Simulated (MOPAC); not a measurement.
# C8H18 (SMILES CCC(C)CC(C)C) at MNDO

Wanted: a geometry optimisation of C8H18. 

The results are computed with MOPAC 23.2.5.

19 further runs of the same task are left out: 3 that didn't finish, 16 set aside as unsound or not needed.

**1. The system as given**

C8H18: 26 atoms, total charge 0, spin state singlet. As SMILES, `CCC(C)CC(C)C`. All atoms were displaced at random from a relaxed shape. The run starts from this shape.

Some bond lengths: C1–C2 1.531 Å, C2–C3 1.563 Å, C3–C4 1.525 Å, C3–C5 1.499 Å, C5–C6 1.545 Å, C6–C7 1.526 Å, C6–C8 1.526 Å, C1–H9 1.052 Å, C1–H10 1.114 Å, C1–H11 1.108 Å, C2–H12 1.100 Å, C2–H13 1.080 Å, C3–H14 1.101 Å, C4–H15 1.072 Å, C4–H16 1.081 Å, C4–H17 1.095 Å. Some angles: C1–C2–C3 115.0°, C2–C3–C4 111.1°, C2–C3–C5 111.6°, C4–C3–C5 110.6°, C3–C5–C6 118.6°, C5–C6–C7 109.2°, C5–C6–C8 109.7°, C7–C6–C8 111.5°, C1–C2–H12 108.3°, C1–C2–H13 110.7°.

**2. A geometry optimisation at MNDO**

File mol.mop:

```
MNDO DISP PRECISE GRADIENTS CYCLES=300 GNORM=0.02 AUX(PRECISION=6) T=10M THREADS=1


C     -0.009255    -2.626054    -1.577351
C     -0.094855    -1.124329    -1.291467
C     -0.586694    -0.752402     0.145274
C     -1.988199    -1.296187     0.404370
C     -0.545512     0.728160     0.376168
C      0.800280     1.467770     0.202502
C      0.597634     2.952772     0.490541
C      1.847297     0.856645     1.130109
H      0.416093    -2.813598    -2.520661
H     -1.022517    -3.089071    -1.546351
H      0.587817    -3.141643    -0.799854
H      0.908821    -0.691935    -1.412900
H     -0.771473    -0.642688    -1.981794
H      0.100543    -1.230458     0.860632
H     -2.309873    -1.015399     1.387276
H     -2.048298    -2.373986     0.342618
H     -2.705364    -0.902568    -0.323308
H     -1.302315     1.213071    -0.286176
H     -0.934225     0.932975     1.396825
H      1.103238     1.355276    -0.832337
H      1.544844     3.490588     0.334741
H      0.287822     3.116119     1.537243
H     -0.155393     3.403140    -0.176429
H      2.058058    -0.176810     0.857792
H      2.789094     1.437510     1.035576
H      1.535578     0.909209     2.159444
```

Started as:

```
$ mopac mol.mop
```

What values should one expect? Wanted: total energy at the end; dipole moment; HOMO energy; LUMO energy; HOMO–LUMO gap; heat of formation.

Computed results:

At MNDO:

| quantity | value |
| --- | --- |
| total energy at the end | -47.03554 Eh |
| dipole moment | 0.02 D |
| HOMO energy | -11.83 eV |
| LUMO energy | 3.17 eV |
| HOMO–LUMO gap | 15.00 eV |
| heat of formation | -37.6 kcal/mol |

At the final geometry: Some bond lengths: C1–C2 1.532 Å, C2–C3 1.555 Å, C3–C4 1.545 Å, C3–C5 1.559 Å, C5–C6 1.556 Å, C6–C7 1.544 Å, C6–C8 1.543 Å, C1–H9 1.110 Å, C1–H10 1.108 Å, C1–H11 1.109 Å, C2–H12 1.115 Å, C2–H13 1.115 Å, C3–H14 1.118 Å, C4–H15 1.110 Å, C4–H16 1.109 Å, C4–H17 1.109 Å. Some angles: C1–C2–C3 116.2°, C2–C3–C4 112.4°, C2–C3–C5 112.2°, C4–C3–C5 110.8°, C3–C5–C6 116.6°, C5–C6–C7 111.5°, C5–C6–C8 113.0°, C7–C6–C8 111.3°, C1–C2–H12 107.1°, C1–C2–H13 108.6°. The optimisation took 167 steps and changed the energy by -0.506 eV. The measured heat of formation at 298 K is -52.4 kcal/mol (CRC Handbook of Chemistry and Physics); the method is off by +14.8 kcal/mol.

**Sources of the measured values.**

From CRC Handbook of Chemistry and Physics, for the gas at 298.15 K: heat of formation -52.4 kcal/mol.

The MOPAC run behind this (26 atoms in its input) took 1.8 s of wall time on one thread of Arm Neoverse N1. The host was shared, so the time is rough.
